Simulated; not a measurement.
# TiMn2: a trial structure relaxed, part 3 of 3

Aim: relax TiMn2 from this start, structure reported for this formula (P6_3/mmc, No. 194), and see where it ends.

DFT PBE, scalar-relativistic, plane waves, PAW.

### 4 Full relaxation

input.yaml reads:

```yaml
crystal:
  lattice:
    - [4.7322381624, 0.0, 0.0]
    - [-2.3661190812, 4.0982384654, 0.0]
    - [0.0, 0.0, 7.8209050029]
  atoms:
    - { symbol: Ti, position: [0.3333333333, 0.6666666667, 0.0627084489] }
    - { symbol: Ti, position: [0.6666666667, 0.3333333333, 0.5627084489] }
    - { symbol: Ti, position: [0.3333333333, 0.6666666667, 0.4372915511] }
    - { symbol: Ti, position: [0.6666666667, 0.3333333333, 0.9372915511] }
    - { symbol: Mn, position: [0.0, 0.0, 0.0], spin: 0.35 }
    - { symbol: Mn, position: [0.0, 0.0, 0.5], spin: 0.35 }
    - { symbol: Mn, position: [0.8279157035, 0.6558314069, 0.25], spin: 0.35 }
    - { symbol: Mn, position: [0.1720842965, 0.8279157035, 0.75], spin: 0.35 }
    - { symbol: Mn, position: [0.3441685931, 0.1720842965, 0.25], spin: 0.35 }
    - { symbol: Mn, position: [0.1720842965, 0.3441685931, 0.75], spin: 0.35 }
    - { symbol: Mn, position: [0.8279157035, 0.1720842965, 0.25], spin: 0.35 }
    - { symbol: Mn, position: [0.6558314069, 0.8279157035, 0.75], spin: 0.35 }
basis:
  ecutwfc: 420
kpoints:
  mp_grid: { grid: [12, 12, 6] }
hamiltonian:
  xc: pbe
scf:
  occupations: { method: gaussian, width: 0.1 }
output:
  forces: true
  stress: true
  eigenvalues: true
  populations: true
magnetization:
  spin_polarized: true
relax:
  adjacent_minimum: "off"
  f_tol: 0.01
  max_steps: 80
  cell: { stress_tol: 0.05 }
```

The run is started by

```
dft run input.yaml --threads 1 --pin off --max-ram 2560MiB --backend cpu --events-out ev --progress --plain --runs-dir out
```

The program printed:

```text
Warning: RAYON_NUM_THREADS=1 ignored (pool sized by the plan → 1); use --threads N
Engine: dft, aarch64-unknown-linux-gnu
Pseudopotentials: kind: paw
Pseudopotential: Ti, paw, valence charge 12, recommended cutoff 420 eV (normal), Ti.paw
Pseudopotential: Mn, paw, valence charge 15, recommended cutoff 420 eV (normal), Mn.paw
Functional definition: PBE
  parameter kappa = 0.804
  parameter beta = 0.06672455060314922
  exchange = pbe_x(kappa = kappa, mu = beta*pi^2/3)
  correlation = pbe_c(beta = beta)
Crystal: 12 atoms, lattice volume = 151.677 Å³
Basis set: ecut = 420 eV, 2973 PW (Γ), exchange–correlation on 64×64×108 points (8 copies of the dense FFT grid, shifted against one another)
Bands: 103, of which v1, the nominal top of the filled ones, is band 84 counted from 1 (83 counted from 0)
Symmetry: 24 space group operations
Space group: P63/mmc (ITA 194), of the structure as read, at distance tolerance 5.3e-5 Å
Magnetic group: BNS 194.263 (UNI 1493), of the structure as read, at distance tolerance 5.3e-5 Å
k-points: 76 of 864
Non-local potential: Ti, projectors of the file, l = 0: 3, l = 1: 2, l = 2: 3, l = 3: 1
Non-local potential: Mn, projectors of the file, l = 0: 3, l = 1: 2, l = 2: 3, l = 3: 1
PAW form: soft (Blöchl's): semilocal exchange-correlation on the pseudo side does not see the compensation charge
PAW one-centre angular grid: Ti, 590 points (default); XC on 64 Gauss nodes
PAW one-centre angular grid: Mn, 590 points (default); XC on 64 Gauss nodes
Initial density: superposition of atomic densities (chi_scale 0.1, normalization cell)
Starting moments: Σ|m| = 2.8 μB on 8 of 12 sites
Initial wavefunctions: pseudopotential atomic-orbital guess
Functional: x = pbe(κ = 0.804, μ = 0.2195149727645171), c = pbe(β = 0.06672455060314922)
SCF iter   1: F=—  HF=-41196.427702 eV  |F-HF|=—  |Δ(HF+E_count)|=         —  Δρ=6.84e-2 (↑6.84e-2 ↓6.09e-2)  dr2=1.86e1  dr2_m=3.87e-2  M=2.016 μB ∫|m|=2.327 μB  β_m=0.30  ethr=3.10e-3  ⟨swp⟩=5.0  Hψ=50268  notcnv=0
Mixer restart at iter 1: flushing history
preconditioner: auto → Kerker (q_TF=auto, 2.775 Å⁻¹)  [metal: Δε(μ)=0.003 eV  Ē_g=4.154 eV  σ=0.100 eV  W_gap=0.02  n_scr=54 (ndim 8)  ℏωp=25.6 eV  f_vac=0.000  D(μ)=15.38/eV (n_scr^D=196)]
spin=Collinear: Kerker preconditioning applied to the charge; magnetization (m = ρ↑ − ρ↓) channel mixes plain (no charge-response kernel on spin).
SCF iter   2: F=—  HF=-41186.370787 eV  |F-HF|=—  |Δ(HF+E_count)|=    1.01e1  Δρ=2.93e-2 (↑2.93e-2 ↓2.78e-2)  dr2=6.82e0  dr2_m=1.24e-2  M=2.032 μB ∫|m|=2.437 μB  β_m=0.37  ethr=3.10e-3  ⟨swp⟩=3.9  Hψ=32624  notcnv=0  defer=1335
SCF iter   3: F=—  HF=-41188.685245 eV  |F-HF|=—  |Δ(HF+E_count)|=    2.31e0  Δρ=1.80e-2 (↑1.80e-2 ↓1.78e-2)  dr2=3.82e0  dr2_m=6.38e-3  M=1.983 μB ∫|m|=2.451 μB  β_m=0.67  ethr=3.10e-3  ⟨swp⟩=2.4  Hψ=19711  notcnv=0  defer=1334
SCF iter   4: F=—  HF=-41192.730121 eV  |F-HF|=—  |Δ(HF+E_count)|=    4.04e0  Δρ=9.04e-3 (↑8.73e-3 ↓9.04e-3)  dr2=7.72e-1  dr2_m=1.22e-3  M=1.844 μB ∫|m|=2.449 μB  β_m=0.80  ethr=2.27e-3  ⟨swp⟩=4.4  Hψ=25541  notcnv=0  defer=1319
SCF iter   5: F=—  HF=-41192.731381 eV  |F-HF|=—  |Δ(HF+E_count)|=   1.26e-3  Δρ=2.64e-3 (↑2.64e-3 ↓1.80e-3)  dr2=1.95e-2  dr2_m=6.00e-4  M=1.762 μB ∫|m|=2.402 μB  β_m=0.90  ethr=4.60e-4  ⟨swp⟩=3.6  Hψ=25444  notcnv=0  defer=1113
SCF iter   6: F=—  HF=-41192.740305 eV  |F-HF|=—  |Δ(HF+E_count)|=         —  Δρ=4.13e-3 (↑4.13e-3 ↓2.97e-3)  dr2=4.29e-2  dr2_m=8.38e-3  M=1.584 μB ∫|m|=2.236 μB  β_m=0.90  ethr=1.16e-5  ⟨swp⟩=2.1  Hψ=23027  notcnv=0  defer=1106
Mixer restart at iter 6: flushing history
SCF iter   7: F=—  HF=-41192.748771 eV  |F-HF|=—  |Δ(HF+E_count)|=   8.47e-3  Δρ=5.22e-3 (↑5.22e-3 ↓4.64e-3)  dr2=1.20e-1  dr2_m=5.39e-3  M=1.546 μB ∫|m|=2.181 μB  β_m=0.47  ethr=1.16e-5  ⟨swp⟩=2.9  Hψ=31038  notcnv=0  defer=1107  recentre
SCF iter   8: F=—  HF=-41192.743031 eV  |F-HF|=—  |Δ(HF+E_count)|=   5.74e-3  Δρ=2.90e-3 (↑2.90e-3 ↓2.08e-3)  dr2=1.57e-2  dr2_m=5.48e-3  M=1.531 μB ∫|m|=2.165 μB  β_m=0.15  ethr=1.16e-5  ⟨swp⟩=2.5  Hψ=29541  notcnv=0  defer=1109
SCF iter   9: F=—  HF=-41192.744070 eV  |F-HF|=—  |Δ(HF+E_count)|=   1.04e-3  Δρ=1.88e-3 (↑1.58e-3 ↓1.88e-3)  dr2=2.34e-4  dr2_m=4.08e-3  M=1.501 μB ∫|m|=2.123 μB  β_m=0.28  ethr=9.35e-6  ⟨swp⟩=2.0  Hψ=21437  notcnv=0  defer=1108
SCF iter  10: F=—  HF=-41192.744326 eV  |F-HF|=—  |Δ(HF+E_count)|=   2.57e-4  Δρ=1.11e-3 (↑8.15e-4 ↓1.11e-3)  dr2=2.73e-4  dr2_m=1.27e-3  M=1.384 μB ∫|m|=1.960 μB  β_m=0.52  ethr=1.40e-7  ⟨swp⟩=2.9  Hψ=28817  notcnv=0  defer=1107
SCF iter  11: F=—  HF=-41192.744539 eV  |F-HF|=—  |Δ(HF+E_count)|=   2.13e-4  Δρ=4.00e-4 (↑4.00e-4 ↓3.56e-4)  dr2=4.33e-5  dr2_m=1.72e-4  M=1.223 μB ∫|m|=1.721 μB  β_m=0.76  ethr=1.40e-7  ⟨swp⟩=2.9  Hψ=31453  notcnv=0  defer=1103
SCF iter  12: F=—  HF=-41192.744611 eV  |F-HF|=—  |Δ(HF+E_count)|=   7.16e-5  Δρ=4.98e-4 (↑4.98e-4 ↓2.46e-4)  dr2=1.56e-4  dr2_m=1.78e-4  M=1.206 μB ∫|m|=1.690 μB  β_m=0.32  ethr=2.57e-8  ⟨swp⟩=2.1  Hψ=28450  notcnv=0  defer=1106
SCF iter  13: F=-41192.744585 eV  HF=-41192.744687 eV  |F-HF|=1.02e-4  |Δ(HF+E_count)|=   7.61e-5  Δρ=5.62e-4 (↑5.62e-4 ↓4.36e-4)  dr2=1.35e-4  dr2_m=3.18e-4  M=1.067 μB ∫|m|=1.477 μB  β_m=0.33  ethr=2.57e-8  ⟨swp⟩=2.9  Hψ=32449  notcnv=0  defer=1106
SCF iter  14: F=-41192.744726 eV  HF=-41192.744790 eV  |F-HF|=6.41e-5  |Δ(HF+E_count)|=   1.03e-4  Δρ=3.34e-4 (↑3.34e-4 ↓3.25e-4)  dr2=7.94e-5  dr2_m=1.29e-4  M=1.017 μB ∫|m|=1.402 μB  β_m=0.38  ethr=2.57e-8  ⟨swp⟩=3.0  Hψ=29799  notcnv=0  defer=1106
SCF iter  15: F=-41192.744888 eV  HF=-41192.744892 eV  |F-HF|=4.48e-6  |Δ(HF+E_count)|=   1.02e-4  Δρ=2.50e-4 (↑2.50e-4 ↓2.26e-4)  dr2=1.90e-5  dr2_m=7.33e-5  M=0.850 μB ∫|m|=1.164 μB  β_m=0.55  ethr=2.57e-8  ⟨swp⟩=3.1  Hψ=33983  notcnv=0  defer=1103
SCF iter  16: F=-41192.744943 eV  HF=-41192.745001 eV  |F-HF|=5.80e-5  |Δ(HF+E_count)|=   1.09e-4  Δρ=1.98e-4 (↑1.52e-4 ↓1.98e-4)  dr2=7.92e-5  dr2_m=2.57e-5  M=0.585 μB ∫|m|=0.798 μB  β_m=0.76  ethr=1.13e-8  ⟨swp⟩=3.7  Hψ=35216  notcnv=0  defer=1095
SCF iter  17: F=-41192.745031 eV  HF=-41192.745062 eV  |F-HF|=3.08e-5  |Δ(HF+E_count)|=   6.11e-5  Δρ=1.26e-4 (↑1.13e-4 ↓1.26e-4)  dr2=4.69e-5  dr2_m=4.92e-6  M=0.273 μB ∫|m|=0.371 μB  β_m=0.88  ethr=1.13e-8  ⟨swp⟩=3.8  Hψ=35470  notcnv=0  defer=1099
SCF iter  18: F=-41192.745068 eV  HF=-41192.745070 eV  |F-HF|=1.54e-6  |Δ(HF+E_count)|=   7.69e-6  Δρ=5.91e-5 (↑5.91e-5 ↓4.68e-5)  dr2=5.21e-6  dr2_m=1.50e-6  M=0.211 μB ∫|m|=0.290 μB  β_m=0.94  ethr=1.13e-8  ⟨swp⟩=2.9  Hψ=30646  notcnv=0  defer=1091
SCF iter  19: F=-41192.745069 eV  HF=-41192.745076 eV  |F-HF|=7.17e-6  |Δ(HF+E_count)|=   6.09e-6  Δρ=5.57e-5 (↑3.26e-5 ↓5.57e-5)  dr2=7.95e-6  dr2_m=7.10e-7  M=0.166 μB ∫|m|=0.229 μB  β_m=0.90  ethr=3.10e-9  ⟨swp⟩=3.1  Hψ=32912  notcnv=0  defer=1095
SCF iter  20: F=-41192.745078 eV  HF=-41192.745079 eV  |F-HF|=8.23e-7  |Δ(HF+E_count)|=   2.50e-6  Δρ=2.08e-5 (↑2.08e-5 ↓1.14e-5)  dr2=1.17e-6  dr2_m=1.20e-7  M=0.098 μB ∫|m|=0.135 μB  β_m=0.95  ethr=3.10e-9  ⟨swp⟩=3.1  Hψ=34111  notcnv=0  defer=1089
SCF iter  21: F=-41192.745079 eV  HF=-41192.745080 eV  |F-HF|=3.24e-7  |Δ(HF+E_count)|=   1.17e-6  Δρ=1.17e-5 (↑1.07e-5 ↓1.17e-5)  dr2=5.71e-7  dr2_m=2.66e-8  M=0.053 μB ∫|m|=0.074 μB  β_m=0.97  ethr=6.94e-10  ⟨swp⟩=3.1  Hψ=34798  notcnv=0  defer=1084
SCF iter  22: F=-41192.745080 eV  HF=-41192.745080 eV  |F-HF|=5.28e-7  |Δ(HF+E_count)|=   3.50e-7  Δρ=1.32e-5 (↑9.43e-6 ↓1.32e-5)  dr2=6.79e-7  dr2_m=1.11e-8  M=0.035 μB ∫|m|=0.049 μB  β_m=0.99  ethr=3.40e-10  ⟨swp⟩=3.1  Hψ=33650  notcnv=0  defer=1084
SCF iter  23: F=-41192.745080 eV  HF=-41192.745080 eV  |F-HF|=3.52e-8  |Δ(HF+E_count)|=   1.69e-7  Δρ=4.53e-6 (↑3.03e-6 ↓4.53e-6)  dr2=4.72e-8  dr2_m=4.38e-9  M=0.021 μB ∫|m|=0.029 μB  β_m=0.99  ethr=3.40e-10  ⟨swp⟩=3.1  Hψ=32386  notcnv=0  defer=1084
SCF iter  24: F=-41192.745080 eV  HF=-41192.745080 eV  |F-HF|=1.31e-10  |Δ(HF+E_count)|=   7.13e-8  Δρ=1.07e-6 (↑1.07e-6 ↓7.63e-7)  dr2=6.48e-10  dr2_m=8.62e-10  M=0.006 μB ∫|m|=0.009 μB  β_m=0.98  ethr=2.81e-11  ⟨swp⟩=3.8  Hψ=35210  notcnv=0  defer=1082
SCF iter  25: F=-41192.745080 eV  HF=-41192.745080 eV  |F-HF|=7.17e-8  |Δ(HF+E_count)|=   9.20e-9  Δρ=3.19e-6 (↑3.19e-6 ↓3.17e-6)  dr2=7.52e-8  dr2_m=7.35e-11  M=0.003 μB ∫|m|=0.004 μB  ethr=1.00e-12  ⟨swp⟩=9.4  Hψ=73645  notcnv=0
at 1 of the mixer's solves, the last at iteration 12, it left a direction of its history that read negative out of its fit and stepped the other way along it
SCF 1 converged in 25 iterations: F = -41192.745080 eV  dr2 = 7.52e-8
relax step   1: F+E_penalty+E_count = -41192.74508030 eV  Δ(F+E_penalty+E_count) = +0.000e0 eV  max|allowed force component| = 4.044e-2 eV/Å  Δτ_max = 0.0000 Å  P = -0.401 GPa  Ω = 151.677 Å³  (25 SCF iters, dr2 threshold 1.00e-7 eV, accepted)
[... 16 lines left out ...]
relax step   2: F+E_penalty+E_count = -41192.74579087 eV  Δ(F+E_penalty+E_count) = -7.106e-4 eV  max|allowed force component| = 2.788e-2 eV/Å  Δτ_max = 0.0034 Å  P = -0.006 GPa  Ω = 151.406 Å³  energy of the carried Pulay correction = +6.185e-5 eV  (6 SCF iters, dr2 threshold 5.85e-7 eV, accepted)
[... 14 lines left out ...]
relax step   3: F+E_penalty+E_count = -41192.74586820 eV  Δ(F+E_penalty+E_count) = -7.734e-5 eV  max|allowed force component| = 1.571e-2 eV/Å  Δτ_max = 0.0005 Å  P = +0.014 GPa  Ω = 151.393 Å³  energy of the carried Pulay correction = +6.481e-5 eV  (8 SCF iters, dr2 threshold 4.86e-8 eV, accepted)
[... 14 lines left out ...]
relax step   4: F+E_penalty+E_count = -41192.74589829 eV  Δ(F+E_penalty+E_count) = -3.009e-5 eV  max|allowed force component| = 1.796e-4 eV/Å  Δτ_max = 0.0007 Å  P = -0.004 GPa  Ω = 151.407 Å³  energy of the carried Pulay correction = +6.167e-5 eV  (9 SCF iters, dr2 threshold 1.54e-8 eV, accepted)
[... 21 lines left out ...]
relax step   5: F+E_penalty+E_count = -41192.74582962 eV  Δ(F+E_penalty+E_count) = +6.868e-5 eV  max|allowed force component| = 1.731e-4 eV/Å  Δτ_max = 0.0000 Å  P = -0.004 GPa  Ω = 151.407 Å³  stress off target by 7.31e-3 GPa  SCF on the basis re-selected at this cell (its energy is not comparable with the rows above)  (14 SCF iters)
basis re-selected at this cell: Δ(F+E_penalty+E_count) = +6.868e-5 eV, ΔP = +0.000 GPa vs the last step (what re-selecting the basis moved, of the pressure what is left beyond the Pulay correction that the steps carried, after the strain that the cell walked since its last selection, with what the two solves' SCF thresholds leave and, on support functions, any second-order correction that the steps lacked; it is no measure of the basis error at this ecutwfc). This SCF's stress stands 7.31e-3 GPa from its target on what of the cell is left free (relax.cell.stress_tol is 5.00e-2 GPa) and its largest allowed force component is 1.73e-4 eV/Å (relax.f_tol is 1.00e-2 eV/Å): within both
SCF converged after 14 iterations
Magnetization: -0.0000 μB (84.0000 up, 84.0000 down)
Absolute magnetization: 0.0000 μB (∫|ρ↑−ρ↓|, with the PAW one-centre terms)
Spin contamination: 0.0000 ħ² per cell (⟨S²⟩ above its minimum at these occupations)
Per-site moments (μB) at R_I (Å): [(5.634238748844661e-7, 1.144828991135825), (5.63423874948709e-7, 1.1448289911358247), (5.634238748026857e-7, 1.1448289911358251), (5.634238748818567e-7, 1.1448289911358247), (-4.538687296735171e-6, 0.9941139566669864), (-4.538687296687796e-6, 0.9941139566669865), (-1.7803938297515879e-6, 0.9426030589734832), (-1.7803938294623903e-6, 0.9426030589734834), (-1.780393829959376e-6, 0.9426030589734832), (-1.7803938298087656e-6, 0.9426030589734834), (-1.7803938300331946e-6, 0.9426030589734832), (-1.7803938296846083e-6, 0.9426030589734834)]
Free energy (F): -41192.745830 eV
Harris-Foulkes:  -41192.745830 eV  (|F-HF|=7.28e-12)
Internal energy: -41192.659902 eV  (E = F + TS)
E sigma→0 (E₀):  -41192.702866 eV
Entropy (-TS):   -0.085928 eV (-7.161 meV/atom)
Fermi energy:    17.677831 eV
--- Per-component energies (eV) ---
  E_band       = -2008.151626
  E_kinetic    = 3555.855778
  E_local      = -17335.377596  (includes V_loc(G=0)·N_el)
  E_nonlocal   = 1914.686429
  E_hartree    = 7276.312297
  E_xc         = -1319.262962
  E_vxc        = -1679.003044  (∫ρ·V_xc dr)
  E_paw        = -14555.007675  (= ΣΔE_a)
  E_vpaw       = -3016.938019  (= ΣTr[D̂ρ^β])
  E_aug_tail   = 0.000345  (compensation charges beyond the density's cutoff)
  E_ewald      = -20729.866517
  E_smearing   = -0.085928  (= −TS)
  E_closure    = 0.000000  (closes the sum)
  Σ components = -41192.745830   (vs F -41192.745830, Δ=0.00e0)
--- Forces (eV/Å), atoms counted from 1 ---
  atom   1  Ti    -0.00000000    -0.00000000     0.00002060
  atom   2  Ti     0.00000000     0.00000000     0.00002060
  atom   3  Ti    -0.00000000    -0.00000000    -0.00002060
  atom   4  Ti     0.00000000     0.00000000    -0.00002060
  atom   5  Mn    -0.00000000     0.00000000    -0.00000000
  atom   6  Mn     0.00000000     0.00000000     0.00000000
  atom   7  Mn     0.00000000     0.00017305     0.00000000
  atom   8  Mn    -0.00014987     0.00008653     0.00000000
  atom   9  Mn    -0.00014987    -0.00008653     0.00000000
  atom  10  Mn    -0.00000000    -0.00017305     0.00000000
  atom  11  Mn     0.00014987    -0.00008653     0.00000000
  atom  12  Mn     0.00014987     0.00008653     0.00000000
  max |Σ_I F_I| component: 8.10e-18 eV/Å
--- Stress (GPa, compression-positive) ---
       -0.007315       0.000000       0.000000
        0.000000      -0.007315      -0.000000
        0.000000      -0.000000       0.003725
  P = ⅓ Tr σ = -0.0036 GPa (-0.036 kbar)
--- Band table (eV; the first three rows and the last of 152) ---
  k-point 0 ↑: bands = ["-61.6311", "-61.6118", "-61.4699", "-61.4699", "-61.4698", "-61.4698", "-61.4378", "-61.4183", "-39.1192", "-39.1010", "-39.0575", "-39.0381", "-30.9514", "-30.8771", "-30.5454", "-30.4847", "-30.4847", "-30.4660", "-30.4660", "-30.3570", "-30.3570", "-30.3101", "-30.2002", "-30.2002", "-30.1796", "-30.1796", "-30.1468", "-30.0255", "-30.0255", "-30.0123", "-30.0122", "-29.9938", "-29.9938", "-29.9862", "-29.9787", "-29.9787", "-15.4462", "-15.4462", "-15.4329", "-15.4309", "-15.4309", "-15.4284", "-15.2638", "-15.2524", "-15.2421", "-15.2421", "-15.2253", "-15.2253", "10.1402", "12.1893", "12.9506", "13.1678", "13.7600", "13.7704", "14.1336", "14.1336", "14.4018", "14.4018", "14.4720", "14.6634", "14.8241", "14.8241", "15.3232", "15.3232", "15.4273", "15.4273", "15.5700", "15.8251", "15.8251", "15.9093", "15.9093", "16.5027", "16.5027", "16.7548", "16.9222", "16.9222", "17.2029", "17.2029", "17.5693", "17.6830", "17.7240", "17.7240", "17.7947", "17.7947", "17.9880", "18.0455", "18.0455", "18.0488", "18.0488", "18.1094", "18.1836", "18.3937", "18.3937", "18.3994", "18.3994", "18.7603", "19.0893", "19.0893", "19.3563", "19.3563", "19.6075", "19.6075", "19.9152"]
[... 3 lines left out ...]
--- Relaxed structure (4 steps of the walk, 4 accepted, 1 SCFs on fresh bases) ---
  F+E_penalty+E_count = -41192.74582962 eV   max|allowed force component| = 1.731e-4 eV/Å   (the final SCF, on the basis selected at the relaxed cell)
  cell:  # Å, volume = 151.4071 Å³
    - [4.730662805341069, 0.0, 0.0]
    - [-2.3653314026705345, 4.0968741661635235, 0.0]
    - [0.0, 0.0, 7.812170762622372]
  atoms:
    - { symbol: Ti, position: [0.33333333333333337, 0.6666666666666669, 0.06307501246866083] }
    - { symbol: Ti, position: [0.6666666666666669, 0.3333333333333334, 0.5630750124686608] }
    - { symbol: Ti, position: [0.33333333333333337, 0.6666666666666669, 0.43692498753133924] }
    - { symbol: Ti, position: [0.6666666666666669, 0.3333333333333334, 0.9369249875313393] }
    - { symbol: Mn, position: [1.9092483924054915e-21, 1.8357067088167817e-37, -9.241915712512222e-21] }
    - { symbol: Mn, position: [1.9092483924054896e-21, -1.4685653670534253e-36, 0.5] }
    - { symbol: Mn, position: [0.8276799269511983, 0.6553598539023966, 0.25] }
    - { symbol: Mn, position: [0.17232007304880187, 0.8276799269511984, 0.7500000000000001] }
    - { symbol: Mn, position: [0.3446401460976034, 0.17232007304880173, 0.25] }
    - { symbol: Mn, position: [0.17232007304880173, 0.34464014609760346, 0.7500000000000001] }
    - { symbol: Mn, position: [0.8276799269511981, 0.17232007304880173, 0.25] }
    - { symbol: Mn, position: [0.6553598539023966, 0.8276799269511984, 0.7500000000000001] }
--- Löwdin populations: 12 sites ---
  site symbol       q [e]    m [muB]
     0     Ti     11.7233     0.0000
     1     Ti     11.7233     0.0000
     2     Ti     11.7233     0.0000
     3     Ti     11.7233     0.0000
     4     Mn     14.8790    -0.0000
     5     Mn     14.8790    -0.0000
     6     Mn     14.9092    -0.0000
     7     Mn     14.9092    -0.0000
     8     Mn     14.9092    -0.0000
     9     Mn     14.9092    -0.0000
    10     Mn     14.9092    -0.0000
    11     Mn     14.9092    -0.0000
  spilling = 0.011273 (of n_electrons = 168.000000)
```

Wall time 22 min (1 thread of Arm Neoverse V2, shared host); peak memory 1.8 GiB.

The steps of the relaxation:

```csv
step,energy from step 1 (eV/cell),largest force component (eV/Å),pressure (GPa),volume (Å³)
1,0.0000,0.0404,-0.40,151.68
2,-0.0007,0.0279,-0.01,151.41
3,-0.0008,0.0157,0.01,151.39
4,-0.0008,0.0002,0.00,151.41
5,-0.0007,0.0002,0.00,151.41
```

Step 1 is the start. Step 5 repeats the geometry before it on a plane-wave basis chosen anew for that cell, so its energy need not be comparable with the rows above.

|  | before | after | change |
| --- | --- | --- | --- |
| a (Å) | 4.732 | 4.731 | 0.0 % |
| b (Å) | 4.732 | 4.731 | 0.0 % |
| c (Å) | 7.821 | 7.812 | -0.1 % |
| volume (Å³/atom) | 12.64 | 12.62 | -0.2 % |
| shortest distance (Å) | 2.289 | 2.285 | -0.2 % |
| space group (0.01 Å) | P6_3/mmc | P6_3/mmc | same |

Forces and stress were held to the start's 24 operations: a distortion of lower symmetry was not tested.

Per atom:

```
atom  Löwdin electrons
 Ti1             11.72
 Ti2             11.72
 Ti3             11.72
 Ti4             11.72
 Mn5             14.88
 Mn6             14.88
 Mn7             14.91
 Mn8             14.91
 Mn9             14.91
Mn10             14.91
Mn11             14.91
Mn12             14.91
```

The Löwdin counts miss 1.90 of the 168 electrons, which the atomic orbitals do not span, so they are no charges.

### 5 Results

This closing draws on all 3 parts. Changes of volume or cell count from the first structure of part 1.

Formation energies count from the elements, computed with the same settings in runs not shown here.

```
                          quantity                                                                       value
                              cell  a = 4.731 Å, b = 4.731 Å, c = 7.812 Å, α = 90.00°, β = 90.00°, γ = 120.00°
                       space group                                                          P6_3/mmc (No. 194)
                            volume                                                               12.62 Å³/atom
                   gap on the mesh                                                                none (metal)
formation energy from the elements                                                              -0.263 eV/atom
```

**Reading.** The space group stayed P6_3/mmc, and from the first guess the volume went from 13.38 to 12.62 Å³/atom. With -0.26 eV/atom it lies under the elements, which doesn't yet make it stable against other compounds of them.
